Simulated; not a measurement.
# TiO2: interstitial B

What does interstitial B do to the electrons of TiO2? The defect is relaxed in a supercell and its densities are compared with the perfect crystal's.

Computed with an electronic-structure code (DFT PBE, scalar-relativistic, plane waves, PAW, unless a step's input says otherwise).

**1. The starting structure**

Symmetry: C2/m, No. 12, monoclinic system. The conventional cell has a = 12.307 Å, b = 3.767 Å, c = 6.616 Å, α = 90.00°, β = 106.95°, γ = 90.00°. Around Ti (site symmetry m) lie 5 O at 1.78 to 2.03 Å. Around Ti (site symmetry m) lie 6 O at 1.86 to 2.16 Å. Around O (site symmetry m) lie 3 Ti at 1.86 to 2.16 Å. O (site symmetry m) has 3 Ti at 1.94 to 2.03 Å as nearest neighbours. Around O (site symmetry m) lie 2 Ti at 1.78 to 1.87 Å. O (site symmetry m) has 3 Ti at 1.96 to 2.16 Å as nearest neighbours.

Structure file:

```cif
data_structure
_symmetry_space_group_name_H-M 'P 1'
_symmetry_Int_Tables_number 1
_cell_length_a 7.5339
_cell_length_b 7.8394
_cell_length_c 10.4365
_cell_angle_alpha 83.364
_cell_angle_beta 79.603
_cell_angle_gamma 76.098
_cell_volume 586.83
loop_
_atom_site_label
_atom_site_type_symbol
_atom_site_fract_x
_atom_site_fract_y
_atom_site_fract_z
_atom_site_occupancy
Ti1 Ti 0.17906 0.83717 0.44660 1
Ti2 Ti 0.67906 0.83717 0.44660 1
Ti3 Ti 0.42906 0.33717 0.94659 1
Ti4 Ti 0.92906 0.33717 0.94659 1
Ti5 Ti 0.17760 0.54487 0.74473 1
Ti6 Ti 0.42760 0.04487 0.24473 1
Ti7 Ti 0.67760 0.54487 0.74473 1
Ti8 Ti 0.92760 0.04487 0.24473 1
Ti9 Ti 0.07094 0.66283 0.05341 1
Ti10 Ti 0.57094 0.66283 0.05341 1
Ti11 Ti 0.32094 0.16283 0.55341 1
Ti12 Ti 0.82094 0.16283 0.55341 1
Ti13 Ti 0.07240 0.95513 0.75527 1
Ti14 Ti 0.32240 0.45513 0.25527 1
Ti15 Ti 0.57240 0.95513 0.75527 1
Ti16 Ti 0.82240 0.45513 0.25527 1
O1 O 0.09249 0.75666 0.87336 1
O2 O 0.34249 0.25666 0.37336 1
O3 O 0.59249 0.75666 0.87336 1
O4 O 0.84249 0.25666 0.37336 1
O5 O 0.17665 0.00863 0.28477 1
O6 O 0.67665 0.00863 0.28477 1
O7 O 0.42665 0.50863 0.78477 1
O8 O 0.92665 0.50863 0.78477 1
O9 O 0.00118 0.86484 0.13046 1
O10 O 0.50118 0.86483 0.13046 1
O11 O 0.25118 0.36483 0.63046 1
O12 O 0.75118 0.36483 0.63046 1
O13 O 0.15751 0.74334 0.62664 1
O14 O 0.40751 0.24334 0.12664 1
O15 O 0.65751 0.74334 0.62664 1
O16 O 0.90751 0.24334 0.12664 1
O17 O 0.08687 0.08974 0.56276 1
O18 O 0.33687 0.58974 0.06276 1
O19 O 0.58688 0.08974 0.56276 1
O20 O 0.83688 0.58974 0.06276 1
O21 O 0.24882 0.63516 0.36954 1
O22 O 0.74882 0.63517 0.36954 1
O23 O 0.49882 0.13517 0.86954 1
O24 O 0.99882 0.13517 0.86954 1
O25 O 0.16312 0.41026 0.93724 1
O26 O 0.41313 0.91026 0.43724 1
O27 O 0.66312 0.41026 0.93724 1
O28 O 0.91312 0.91026 0.43724 1
O29 O 0.07335 0.49137 0.21523 1
O30 O 0.57335 0.49137 0.21523 1
O31 O 0.32335 0.99137 0.71523 1
O32 O 0.82335 0.99137 0.71523 1
```

The runs take a perfect supercell of 48 atoms; the defect goes to fractional position (0.750, 0.000, 0.917).

**2. The perfect supercell**

input.yaml reads:

```yaml
crystal:
  lattice:
    - [0.0, -7.533873, 0.0]
    - [-4.225251, -1.883468, -6.328967]
    - [8.081903, -1.883468, -6.328967]
  atoms:
    - { symbol: Ti, position: [0.17906, 0.837166, 0.446595] }
    - { symbol: Ti, position: [0.67906, 0.837166, 0.446595] }
    - { symbol: Ti, position: [0.42906, 0.337166, 0.946595] }
    - { symbol: Ti, position: [0.92906, 0.337166, 0.946595] }
    - { symbol: Ti, position: [0.1776, 0.544871, 0.74473] }
    - { symbol: Ti, position: [0.4276, 0.044871, 0.24473] }
    - { symbol: Ti, position: [0.6776, 0.544871, 0.74473] }
    - { symbol: Ti, position: [0.9276, 0.044871, 0.24473] }
    - { symbol: Ti, position: [0.07094, 0.662834, 0.053405] }
    - { symbol: Ti, position: [0.570941, 0.662832, 0.053405] }
    - { symbol: Ti, position: [0.32094, 0.162834, 0.553405] }
    - { symbol: Ti, position: [0.82094, 0.162834, 0.553405] }
    - { symbol: Ti, position: [0.0724, 0.955129, 0.75527] }
    - { symbol: Ti, position: [0.3224, 0.455129, 0.25527] }
    - { symbol: Ti, position: [0.5724, 0.955129, 0.75527] }
    - { symbol: Ti, position: [0.8224, 0.455129, 0.25527] }
    - { symbol: O, position: [0.092495, 0.756657, 0.873363] }
    - { symbol: O, position: [0.342495, 0.256657, 0.373363] }
    - { symbol: O, position: [0.592495, 0.756657, 0.873363] }
    - { symbol: O, position: [0.842495, 0.256657, 0.373363] }
    - { symbol: O, position: [0.176651, 0.008628, 0.284768] }
    - { symbol: O, position: [0.676651, 0.008629, 0.284768] }
    - { symbol: O, position: [0.426651, 0.508629, 0.784768] }
    - { symbol: O, position: [0.926651, 0.508629, 0.784767] }
    - { symbol: O, position: [0.001177, 0.864835, 0.130457] }
    - { symbol: O, position: [0.501177, 0.864834, 0.130457] }
    - { symbol: O, position: [0.251177, 0.364834, 0.630457] }
    - { symbol: O, position: [0.751177, 0.364834, 0.630457] }
    - { symbol: O, position: [0.157505, 0.743343, 0.626637] }
    - { symbol: O, position: [0.407505, 0.243342, 0.126637] }
    - { symbol: O, position: [0.657505, 0.743342, 0.626637] }
    - { symbol: O, position: [0.907505, 0.243342, 0.126637] }
    - { symbol: O, position: [0.086875, 0.089738, 0.562762] }
    - { symbol: O, position: [0.336875, 0.589738, 0.062762] }
    - { symbol: O, position: [0.586875, 0.089738, 0.562762] }
    - { symbol: O, position: [0.836875, 0.589739, 0.062761] }
    - { symbol: O, position: [0.248823, 0.635165, 0.369543] }
    - { symbol: O, position: [0.748823, 0.635166, 0.369543] }
    - { symbol: O, position: [0.498823, 0.135165, 0.869543] }
    - { symbol: O, position: [0.998823, 0.135165, 0.869543] }
    - { symbol: O, position: [0.163125, 0.410261, 0.937239] }
    - { symbol: O, position: [0.413125, 0.910261, 0.437239] }
    - { symbol: O, position: [0.663125, 0.410261, 0.937239] }
    - { symbol: O, position: [0.913125, 0.910261, 0.437239] }
    - { symbol: O, position: [0.073349, 0.491372, 0.215232] }
    - { symbol: O, position: [0.573349, 0.491371, 0.215232] }
    - { symbol: O, position: [0.323349, 0.991371, 0.715232] }
    - { symbol: O, position: [0.823349, 0.991371, 0.715233] }
basis:
  ecutwfc: 420
  fft_grid_basis: typed
kpoints:
  mp_grid: { grid: [2, 2, 1] }
hamiltonian:
  xc: pbe
  pseudopotentials: { kind: paw }
scf:
  occupations: { method: gaussian, width: 0.05 }
output:
  forces: true
  stress: false
  eigenvalues: true
  bader: false
  write_density: true
  volumetric_format: npy
```

On the command line:

```sh
$ dft run input.yaml --threads 4 --pin off --max-ram 10240MiB --backend cpu --events-out ev --progress --plain --runs-dir out
```

Output, cut to the lines that bear on the results:

```text
Warning: the atoms were moved onto the symmetric positions of the space group found under crystal.symmetry.tolerance 1.0e-5 (fractional; no operation is sought that the atoms, as they stand in a round, miss by more than twice it, and no atom is moved by as much as it), and the run uses [...]
Warning: RAYON_NUM_THREADS=4 ignored (pool sized by the plan → 4); use --threads N
[...]
Pseudopotentials: kind: paw
Pseudopotential: Ti, paw, valence charge 12, recommended cutoff 420 eV (normal), Ti.paw
Pseudopotential: O, paw, valence charge 6, recommended cutoff 420 eV (normal), O.paw
Functional definition: PBE
[...]
Crystal: 48 atoms, lattice volume = 586.825 Å³
Basis set: ecut = 420 eV, 11453 PW (Γ), exchange–correlation on 108×108×144 points (8 copies of the dense FFT grid, shifted against one another)
[...]
k-points: 4
[...]
SCF iter   1: F=—  HF=-58220.289552 eV  |F-HF|=—  |Δ(HF+E_count)|=         —  Δρ=4.85e-3  dr2=1.22e-1  ethr=1.77e-3  ⟨swp⟩=5.0  Hψ=3608  notcnv=0  defer=16
[...]
SCF iter  11: F=-58220.280924 eV  HF=-58220.280924 eV  |F-HF|=8.25e-9  |Δ(HF+E_count)|=   6.62e-8  Δρ=2.67e-6  dr2=4.89e-8  ethr=2.60e-11  ⟨swp⟩=9.2  Hψ=3381  notcnv=0
[...]
SCF converged after 11 iterations
Free energy (F): -58220.280924 eV
[...]
E sigma→0 (E₀):  -58220.280924 eV
Fermi energy:    7.523029 eV
[...]
--- Forces (eV/Å), atoms counted from 1 ---
  atom   1  Ti     0.04837195    -0.00816123     0.18209426
  atom   2  Ti     0.04837195    -0.00816123     0.18209426
  atom   3  Ti     0.04837195    -0.00816123     0.18209426
  atom   4  Ti     0.04837195    -0.00816123     0.18209426
  atom   5  Ti    -0.01313677     0.01270152     0.06587434
  atom   6  Ti    -0.01313677     0.01270152     0.06587434
  atom   7  Ti    -0.01313677     0.01270152     0.06587434
  atom   8  Ti    -0.01313677     0.01270152     0.06587434
[...]
--- Band table (eV) ---
[...]
```

It took 24 s on 4 threads of Arm Neoverse N1, shared host; peak memory 2.6 GiB.

**3. Relaxing the defect cell**

Atoms within 3.2 Å of the site are nudged at random by about 0.03 Å and given small starting moments, so that symmetry and spin can break.

input.yaml: that of step 2 with these lines changed.

```diff
@@ -8,3 +8,3 @@
     - { symbol: Ti, position: [0.67906, 0.837166, 0.446595] }
-    - { symbol: Ti, position: [0.42906, 0.337166, 0.946595] }
+    - { symbol: Ti, position: [0.4276753099, 0.3450460929, 0.943732242] }
     - { symbol: Ti, position: [0.92906, 0.337166, 0.946595] }
@@ -18,9 +18,9 @@
     - { symbol: Ti, position: [0.82094, 0.162834, 0.553405] }
-    - { symbol: Ti, position: [0.0724, 0.955129, 0.75527] }
+    - { symbol: Ti, position: [0.0701193727, 0.9532302541, 0.75456168] }
     - { symbol: Ti, position: [0.3224, 0.455129, 0.25527] }
-    - { symbol: Ti, position: [0.5724, 0.955129, 0.75527] }
+    - { symbol: Ti, position: [0.5671285469, 0.9545173853, 0.7580079003] }
     - { symbol: Ti, position: [0.8224, 0.455129, 0.25527] }
-    - { symbol: O, position: [0.092495, 0.756657, 0.873363] }
+    - { symbol: O, position: [0.0916952504, 0.758565875, 0.8714246606] }
     - { symbol: O, position: [0.342495, 0.256657, 0.373363] }
-    - { symbol: O, position: [0.592495, 0.756657, 0.873363] }
+    - { symbol: O, position: [0.5964428441, 0.7499708163, 0.8732754847] }
     - { symbol: O, position: [0.842495, 0.256657, 0.373363] }
@@ -30,4 +30,4 @@
     - { symbol: O, position: [0.926651, 0.508629, 0.784767] }
-    - { symbol: O, position: [0.001177, 0.864835, 0.130457] }
-    - { symbol: O, position: [0.501177, 0.864834, 0.130457] }
+    - { symbol: O, position: [-0.0052646026, 0.8626090357, 0.133723154] }
+    - { symbol: O, position: [0.4987238845, 0.8626088774, 0.1303408125] }
     - { symbol: O, position: [0.251177, 0.364834, 0.630457] }
@@ -44,7 +44,7 @@
     - { symbol: O, position: [0.748823, 0.635166, 0.369543] }
-    - { symbol: O, position: [0.498823, 0.135165, 0.869543] }
-    - { symbol: O, position: [0.998823, 0.135165, 0.869543] }
+    - { symbol: O, position: [0.5068797115, 0.1319029449, 0.8699882378], spin: 0.5 }
+    - { symbol: O, position: [0.9972144139, 0.1432948159, 0.8665996055], spin: 0.5 }
     - { symbol: O, position: [0.163125, 0.410261, 0.937239] }
     - { symbol: O, position: [0.413125, 0.910261, 0.437239] }
-    - { symbol: O, position: [0.663125, 0.410261, 0.937239] }
+    - { symbol: O, position: [0.6647754316, 0.4044987949, 0.9358056402] }
     - { symbol: O, position: [0.913125, 0.910261, 0.437239] }
@@ -53,3 +53,6 @@
     - { symbol: O, position: [0.323349, 0.991371, 0.715232] }
-    - { symbol: O, position: [0.823349, 0.991371, 0.715233] }
+    - { symbol: O, position: [0.8204305307, 0.9955319135, 0.714324489], spin: 0.5 }
+    - { symbol: B, position: [0.7438864027, 0.0010648082, 0.9153671524], spin: 0.5 }
+magnetization:
+  spin_polarized: true
 basis:
@@ -67,5 +70,10 @@
   stress: false
-  eigenvalues: true
+  eigenvalues: false
   bader: false
-  write_density: true
+  write_density: false
   volumetric_format: npy
+  populations: true
+relax:
+  adjacent_minimum: "off"
+  max_steps: 30
+  f_tol: 0.05
```

On the command line:

```sh
$ dft run input.yaml --threads 4 --pin off --max-ram 10240MiB --backend cpu --events-out ev --progress --plain --runs-dir out
```

Output:

```text
settings of this run that can trade accuracy for cost: output.eigenvalues: false. Do not mix this run's numbers with those of runs without the same settings; the input reference describes each key
Warning: RAYON_NUM_THREADS=4 ignored (pool sized by the plan → 4); use --threads N
Engine: dft, aarch64-unknown-linux-gnu
[... 3 set-up lines as earlier in the session ...]
Pseudopotential: B, paw, valence charge 3, recommended cutoff 420 eV (normal), B.paw
[... 1 set-up line as earlier in the session ...]
  parameter kappa = 0.804
  parameter beta = 0.06672455060314922
  exchange = pbe_x(kappa = kappa, mu = beta*pi^2/3)
  correlation = pbe_c(beta = beta)
Crystal: 49 atoms, lattice volume = 586.825 Å³
Basis set: ecut = 420 eV, 11453 PW (Γ), exchange–correlation on 108×108×144 points (8 copies of the dense FFT grid, shifted against one another)
Bands: 244, of which v1, the nominal top of the filled ones, is band 194 counted from 1 (193 counted from 0)
Symmetry: 1 space group operations
Space group: P1 (ITA 1), of the structure as read, at distance tolerance 8.4e-5 Å
Magnetic group: BNS 1.1 (UNI 1), of the structure as read, at distance tolerance 8.4e-5 Å
k-points: 4
Non-local potential: Ti, projectors of the file, l = 0: 3, l = 1: 2, l = 2: 3, l = 3: 1
Non-local potential: O, projectors of the file, l = 0: 2, l = 1: 2, l = 2: 1
Non-local potential: B, projectors of the file, l = 0: 2, l = 1: 2, l = 2: 1
PAW form: soft (Blöchl's): semilocal exchange-correlation on the pseudo side does not see the compensation charge
PAW one-centre angular grid: Ti, 590 points (default); XC on 64 Gauss nodes
PAW one-centre angular grid: O, 110 points (default); XC on 64 Gauss nodes
PAW one-centre angular grid: B, 110 points (default); XC on 64 Gauss nodes
Initial density: superposition of atomic densities (chi_scale 0.1, normalization cell, long waves kept (reshape's long-wave potential 0.16 eV rms))
Starting moments: Σ|m| = 2 μB on 4 of 49 sites
Initial wavefunctions: pseudopotential atomic-orbital guess
Functional: x = pbe(κ = 0.804, μ = 0.2195149727645171), c = pbe(β = 0.06672455060314922)
SCF iter   1: F=—  HF=-58369.969417 eV  |F-HF|=—  |Δ(HF+E_count)|=         —  Δρ=3.27e-2 (↑3.27e-2 ↓3.06e-2)  dr2=2.89e1  dr2_m=3.42e-1  M=0.304 μB ∫|m|=0.798 μB  β_m=0.30  ethr=3.10e-3  ⟨swp⟩=5.0  Hψ=7329  notcnv=0  defer=6
Mixer restart at iter 1: flushing history
preconditioner: auto → Kerker (q_TF=auto, 2.545 Å⁻¹)  [metal: Δε(μ)=0.014 eV  Ē_g=9.666 eV  σ=0.050 eV  W_gap=0.16  n_scr=158 (ndim 8)  ℏωp=24.7 eV  f_vac=0.034  D(μ)=11.04/eV (n_scr^D=62)]
spin=Collinear: Kerker preconditioning applied to the charge; magnetization (m = ρ↑ − ρ↓) channel mixes plain (no charge-response kernel on spin).
SCF iter   2: F=—  HF=-58367.698175 eV  |F-HF|=—  |Δ(HF+E_count)|=    2.27e0  Δρ=2.17e-2 (↑2.13e-2 ↓2.17e-2)  dr2=1.40e1  dr2_m=2.36e-1  M=0.220 μB ∫|m|=0.542 μB  β_m=0.50  ethr=3.10e-3  ⟨swp⟩=2.0  Hψ=2332  notcnv=0  defer=316
SCF iter   3: F=—  HF=-58370.436274 eV  |F-HF|=—  |Δ(HF+E_count)|=    2.74e0  Δρ=1.37e-2 (↑1.37e-2 ↓1.28e-2)  dr2=5.71e0  dr2_m=7.83e-2  M=0.501 μB ∫|m|=0.560 μB  β_m=0.53  ethr=3.10e-3  ⟨swp⟩=2.0  Hψ=2820  notcnv=0  defer=316
SCF iter   4: F=—  HF=-58370.648891 eV  |F-HF|=—  |Δ(HF+E_count)|=   2.13e-1  Δρ=6.90e-3 (↑6.90e-3 ↓6.17e-3)  dr2=1.80e0  dr2_m=3.97e-2  M=0.832 μB ∫|m|=0.877 μB  β_m=0.64  ethr=1.48e-3  ⟨swp⟩=2.1  Hψ=2672  notcnv=0  defer=338
SCF iter   5: F=—  HF=-58370.549730 eV  |F-HF|=—  |Δ(HF+E_count)|=   9.92e-2  Δρ=4.52e-3 (↑4.52e-3 ↓3.59e-3)  dr2=8.37e-1  dr2_m=1.32e-2  M=0.999 μB ∫|m|=1.058 μB  β_m=0.74  ethr=4.66e-4  ⟨swp⟩=2.4  Hψ=2801  notcnv=0  defer=338
SCF iter   6: F=—  HF=-58370.576454 eV  |F-HF|=—  |Δ(HF+E_count)|=   2.67e-2  Δρ=2.49e-3 (↑2.49e-3 ↓2.31e-3)  dr2=4.04e-1  dr2_m=1.84e-3  M=1.000 μB ∫|m|=1.142 μB  β_m=0.75  ethr=2.16e-4  ⟨swp⟩=2.2  Hψ=3004  notcnv=0  defer=333
[... 121 lines left out ...]
    - { symbol: O, position: [0.8410763928292267, 0.25895628819984123, 0.37298454635680983] }
    - { symbol: O, position: [0.17244745006445206, 0.01829170003508035, 0.28978887665448916] }
    - { symbol: O, position: [0.6767464160318404, 0.009751819607026813, 0.2830760858472635] }
    - { symbol: O, position: [0.42756826692667094, 0.5030556680825045, 0.7855141285361282] }
    - { symbol: O, position: [0.9268370489169229, 0.513555006286914, 0.7844243270844562] }
    - { symbol: O, position: [0.012825644992259078, 0.8638394231841313, 0.13496762393179745] }
    - { symbol: O, position: [0.4826980452480154, 0.8580986696390942, 0.13913200455170538] }
    - { symbol: O, position: [0.25293395647182243, 0.363551522559565, 0.6302363262545427] }
    - { symbol: O, position: [0.7528806624788602, 0.35799112643758624, 0.6327662142517456] }
    - { symbol: O, position: [0.1630274476148979, 0.7413351290167977, 0.6249813846123601] }
    - { symbol: O, position: [0.4019136438056598, 0.24252038706983164, 0.1276093704176716] }
    - { symbol: O, position: [0.6581997401278816, 0.7376695670354402, 0.623228493613953] }
    - { symbol: O, position: [0.9120198048391271, 0.2431230433079974, 0.12473738334791587] }
    - { symbol: O, position: [0.08876896341443757, 0.0895071165064607, 0.5637397263920221] }
    - { symbol: O, position: [0.33921582278015716, 0.5845770973630093, 0.05692325518416477] }
    - { symbol: O, position: [0.5886643897747966, 0.0884110433575166, 0.5601606610417026] }
    - { symbol: O, position: [0.8365315676433861, 0.5954909983629841, 0.06340761288258623] }
    - { symbol: O, position: [0.24982812467093146, 0.6380395996857942, 0.3663470599608142] }
    - { symbol: O, position: [0.7493060004871399, 0.635839251226776, 0.3644627152452135] }
    - { symbol: O, position: [0.5290971487195734, 0.11939987193934809, 0.8868443327990679] }
    - { symbol: O, position: [1.006733807914235, 0.14136509374524286, 0.8584754955886078] }
    - { symbol: O, position: [0.16540016046258976, 0.40279501972457277, 0.9338315704796544] }
    - { symbol: O, position: [0.41442726592870405, 0.909493389349039, 0.4358352996480793] }
    - { symbol: O, position: [0.6666741224248913, 0.41011325143791666, 0.9343190720442215] }
    - { symbol: O, position: [0.9138484354548255, 0.9089816066463716, 0.43570999575669833] }
    - { symbol: O, position: [0.07564737965550969, 0.4912080058962054, 0.2122987615424049] }
    - { symbol: O, position: [0.5750110128844466, 0.48812043897136254, 0.20991263915045233] }
    - { symbol: O, position: [0.3291651976264573, 0.9911201099804979, 0.7159308064549984] }
    - { symbol: O, position: [0.8275108372537792, 0.9811847964881011, 0.709132403219032] }
    - { symbol: B, position: [0.6629994532290118, 0.04206585098309523, 0.9515310716884993] }
--- Löwdin populations: 49 sites ---
  site symbol       q [e]    m [muB]
     0     Ti     10.6676     0.0230
     1     Ti     10.6736     0.0245
     2     Ti     10.6708     0.1389
     3     Ti     10.6836     0.0887
     4     Ti     10.6523     0.0396
     5     Ti     10.6560     0.0204
     6     Ti     10.6530     0.0422
     7     Ti     10.6501     0.0240
     8     Ti     10.6691     0.0227
     9     Ti     10.6782     0.0259
    10     Ti     10.6648     0.0249
    11     Ti     10.6650     0.0293
    12     Ti     10.6541     0.0708
    13     Ti     10.6530     0.0184
    14     Ti     10.6732     0.0572
    15     Ti     10.6529     0.0190
    16      O      6.6456    -0.0019
    17      O      6.6331    -0.0012
    18      O      6.6343    -0.0020
    19      O      6.6407    -0.0017
    20      O      6.6406    -0.0008
    21      O      6.6488    -0.0004
    22      O      6.6502    -0.0036
    23      O      6.6513    -0.0034
    24      O      6.5196    -0.0025
    25      O      6.5215    -0.0028
    26      O      6.5396    -0.0038
    27      O      6.5428    -0.0038
    28      O      6.6416    -0.0021
    29      O      6.6347    -0.0040
    30      O      6.6285    -0.0015
    31      O      6.6382    -0.0023
    32      O      6.7040    -0.0017
    33      O      6.6806    -0.0003
    34      O      6.7062    -0.0015
    35      O      6.6901    -0.0005
    36      O      6.5422    -0.0025
    37      O      6.5394    -0.0024
    38      O      6.4825    -0.0009
    39      O      6.5180    -0.0110
    40      O      6.6750    -0.0077
    41      O      6.7036    -0.0015
    42      O      6.6890    -0.0063
    43      O      6.7074    -0.0012
    44      O      6.6602    -0.0011
    45      O      6.6580    -0.0009
    46      O      6.6463    -0.0047
    47      O      6.6507    -0.0044
    48      B      3.0170    -0.0015
  spilling = 0.003363 (of n_electrons = 387.000000)
settings of this run that can trade accuracy for cost: output.eigenvalues: false. Do not mix this run's numbers with those of runs without the same settings; the input reference describes each key
```

It took 16 min on 4 threads of Arm Neoverse N1, shared host; peak memory 3.1 GiB.

| step | energy from step 1 (eV) | largest force component (eV/Å) |
| --- | --- | --- |
| 1 | 0.000 | 2.199 |
| 2 | -0.385 | 1.554 |
| 3 | -0.978 | 1.606 |
| 4 | -1.462 | 1.670 |
| 5 | -1.838 | 0.711 |
| 6 | -2.007 | 0.297 |
| 7 | -2.033 | 1.105 |
| 8 | -2.070 | 0.569 |
| 9 | -2.096 | 0.099 |
| 10 | -2.099 | 0.053 |
| 11 | -2.099 | 0.046 |

(Continued in part 2 of 4.)
